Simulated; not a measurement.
# CH₆GaNS: single points with varied inputs, part 2 of 2

Gaussian basis; the settings change from run to run.

**9. rPW86-PBE/aug-pcseg-2**

Set apart from the defaults: multiplicity 3, the search for lower states set to light.

The input, in.yaml:

```yaml
crystal:
  periodic: [false, false, false]
  atoms:
    - {symbol: C, position_ang: [-0.970090, 1.359431, 0.603081]}
    - {symbol: Ga, position_ang: [-0.016845, -0.096956, -0.286509]}
    - {symbol: N, position_ang: [1.198169, -1.142935, 0.564058]}
    - {symbol: S, position_ang: [-0.383147, -0.549103, -2.421863]}
    - {symbol: H, position_ang: [-1.644554, 1.864894, -0.088082]}
    - {symbol: H, position_ang: [-1.554969, 0.973049, 1.440329]}
    - {symbol: H, position_ang: [-0.262002, 2.091159, 0.997243]}
    - {symbol: H, position_ang: [1.702048, -1.897523, 0.132064]}
    - {symbol: H, position_ang: [1.444474, -1.031246, 1.532401]}
    - {symbol: H, position_ang: [0.486916, -1.570770, -2.472712]}
basis:
  gaussian: {orbitals: aug-pcseg-2}
magnetization: {spin_polarized: true, initial_magnetization: 2}
hamiltonian: {xc: {name: rPW86-PBE}}
scf: {lower_state_search: light}
output: {forces: true}
```

Launch:

```
$ dft run in.yaml --threads 2 --pin off --events-out ev --progress --plain --max-ram 22528MiB --backend cuda --devices 0, --max-vram 18GiB
```

Output:

```text
Functional definition: rPW86-PBE
  name "rPW86-PBE"
  cite "Murray, Lee & Langreth, J. Chem. Theory Comput. 5, 2754 (2009) doi:10.1021/ct900365q"
  cite "Perdew, Burke & Ernzerhof, Phys. Rev. Lett. 77, 3865 (1996) doi:10.1103/PhysRevLett.77.3865"
  parent pbe
  exchange = rpw86_x
  correlation = pbe_c
1528 factors; their error is unknown
mean field evaluation 1: about -65846.0501 eV, gradient 8.3e1 eV
mean field evaluation 2: about -65657.1420 eV, gradient 1.5e2 eV
mean field evaluation 4: about -65861.3021 eV, gradient 4.5e1 eV
mean field evaluation 8: about -65874.7496 eV, gradient 1.2e1 eV
mean field evaluation 16: about -65875.8586 eV, gradient 2.2e-1 eV
mean field evaluation 32: about -65875.8094 eV, gradient 7.2e-5 eV
mean field evaluation 64: about -65872.6715 eV, gradient 1.1e1 eV
mean field evaluation 96: about -65875.2364 eV, gradient 1.7e0 eV
mean field evaluation 128: about -65875.6387 eV, gradient 1.1e0 eV
mean field -65875.80941248 eV, -2420.8913436813 hartree, gradient 2.2e-6 eV, S^2 2.006105; 10 other end points of the search recorded, 0 dependent functions left out
the calculation of the forces begins
reference -65875.80955821 eV, -2420.8913490367 hartree; 34, 32 occupied and 305, 307 virtual orbitals, 1528 factors
Total energy: -65875.80955821 eV, -2420.8913490367 hartree
Atom 0 at    -0.970090     1.359431     0.603081 Å, force    -0.307942     0.445335     0.232493 eV/Å
Atom 1 at    -0.016845    -0.096956    -0.286509 Å, force    -1.162359     1.393037     0.143201 eV/Å
Atom 2 at     1.198169    -1.142935     0.564058 Å, force     0.753620    -0.688413     0.434497 eV/Å
Atom 3 at    -0.383147    -0.549103    -2.421863 Å, force    -0.627929     0.042840    -1.659612 eV/Å
Atom 4 at    -1.644554     1.864894    -0.088082 Å, force    -0.110699     0.085819    -0.109774 eV/Å
Atom 5 at    -1.554969     0.973049     1.440329 Å, force    -0.078640    -0.104553     0.125995 eV/Å
Atom 6 at    -0.262002     2.091159     0.997243 Å, force     0.149598     0.092929     0.047530 eV/Å
Atom 7 at     1.702048    -1.897523     0.132064 Å, force     0.616830    -0.898493    -0.469921 eV/Å
Atom 8 at     1.444474    -1.031246     1.532401 Å, force     0.411242     0.064298     1.313002 eV/Å
Atom 9 at     0.486916    -1.570770    -2.472712 Å, force     0.356278    -0.432799    -0.057410 eV/Å
Dipole moment:    -0.078353     0.102757     0.030928 e Å
```

Run time: 19 s. Hardware: 1 × H100 (card shared with other runs) with 2 threads of AMD EPYC 7R13, shared host; peak host memory 1.2 GiB.

Largest force 1.820 eV/Å, dipole 0.64 D, ⟨S²⟩ 2.006.

**10. HSE06/def2-SVPD**

This run has unrestricted orbitals.

Changes to in.yaml since step 9:

```diff
@@ -14,6 +14,4 @@
 basis:
-  gaussian: {orbitals: aug-pcseg-2}
-magnetization: {spin_polarized: true, initial_magnetization: 2}
-hamiltonian: {xc: {name: rPW86-PBE}}
-scf: {lower_state_search: light}
-output: {forces: true}
+  gaussian: {orbitals: def2-SVPD}
+magnetization: {spin_polarized: true, initial_magnetization: 0}
+hamiltonian: {xc: {name: HSE06}}
```

Launch:

```
$ dft run in.yaml --threads 2 --pin off --events-out ev --progress --plain --max-ram 22528MiB --backend cpu
```

Output:

```text
Functional definition: HSE06
  name "HSE06"
  cite "Heyd, Scuseria & Ernzerhof, J. Chem. Phys. 118, 8207 (2003) doi:10.1063/1.1564060"
  cite "Krukau, Vydrov, Izmaylov & Scuseria, J. Chem. Phys. 125, 224106 (2006) doi:10.1063/1.2404663"
  cite "Heyd & Scuseria, J. Chem. Phys. 120, 7274 (2004) doi:10.1063/1.1668634"
  cite "Ernzerhof & Perdew, J. Chem. Phys. 109, 3313 (1998) doi:10.1063/1.476928"
  cite "Perdew, Burke & Ernzerhof, Phys. Rev. Lett. 77, 3865 (1996) doi:10.1103/PhysRevLett.77.3865"
  parent pbe
  parameter a = 0.25
  parameter omega = 0.11/bohr
  # The whole range is PBE's own exchange, as in plane waves. The composition of these papers is wPBEh.
  exchange = pbe_x - a*pbe_x_sr(omega) + a*exact_x_sr(omega)
  correlation = pbe_c
1453 factors; their error is unknown
175 factors; integrals over basis functions are off by at most 8.3e-7 eV
mean field evaluation 1: about -65803.0445 eV, gradient 5.2e1 eV
mean field evaluation 2: about -65783.2314 eV, gradient 7.8e1 eV
mean field evaluation 4: about -65814.0971 eV, gradient 4.7e0 eV
mean field evaluation 8: about -65814.2030 eV, gradient 8.2e-2 eV
mean field evaluation 16: about -65814.4798 eV, gradient 5.4e-5 eV
mean field -65814.47976160 eV, -2418.6375205821 hartree, gradient 5.4e-5 eV, S^2 0.000000; 0 other end points of the search recorded, 0 dependent functions left out
reference -65814.47981964 eV, -2418.6375227149 hartree; 33, 33 occupied and 120, 120 virtual orbitals, 1453 factors
Total energy: -65814.47981964 eV, -2418.6375227149 hartree
```

Wall time 6 s (2 threads of AMD EPYC 7R13, shared host); peak memory 0.69 GiB.

⟨S²⟩ 0.000.

**11. The runs in one table**

```tsv
level	charge	multiplicity	geometry	functions	energy (eV)	time
rPW86-PBE/def2-TZVPP	0	1	relaxed	236	-65879.119	24 s
SPW92/cc-pVDZ	0	1	relaxed	103	-65696.049	1.5 s
CAM-B3LYP/def2-TZVP	0	1	relaxed	183	-65843.979	4.2 s
B3LYP/aug-cc-pVDZ	1	2	relaxed	163	-65832.657	29 s
wB97/pcseg-2	0	1	relaxed	221	-65846.431	15 s
PBE0-DH/aug-cc-pVTZ	0	1	relaxed	339	-65825.581	7.5 s
LC-wPBE/6-31G	0	3	relaxed	72	-65811.654	22 s
rPW86-PBE/aug-pcseg-2	0	3	relaxed	339	-65875.810	19 s
HSE06/def2-SVPD	0	1	relaxed	153	-65814.480	6 s
```

**12. Outcome**

What follows sums up all 2 parts.

| quantity | value |
| --- | --- |
| runs | 9 |
| quickest | SPW92/cc-pVDZ, 1.5 s |
| slowest | B3LYP/aug-cc-pVDZ, 29 s |
| spread of total energies, same state and geometry | 183.1 eV |
| dipole, same state and geometry | 2.06 to 2.20 D |

**Reading.** B3LYP/aug-cc-pVDZ took 20 times as long as SPW92/cc-pVDZ. The jobs differ in tasks and options as well as level. The totals spread over 183 eV; they can't be compared across methods or bases. At the PBE0-D4/def2-TZVP geometry and in the same state, runs without warnings or point charges leave forces up to 0.36 eV/Å (wB97/pcseg-2).
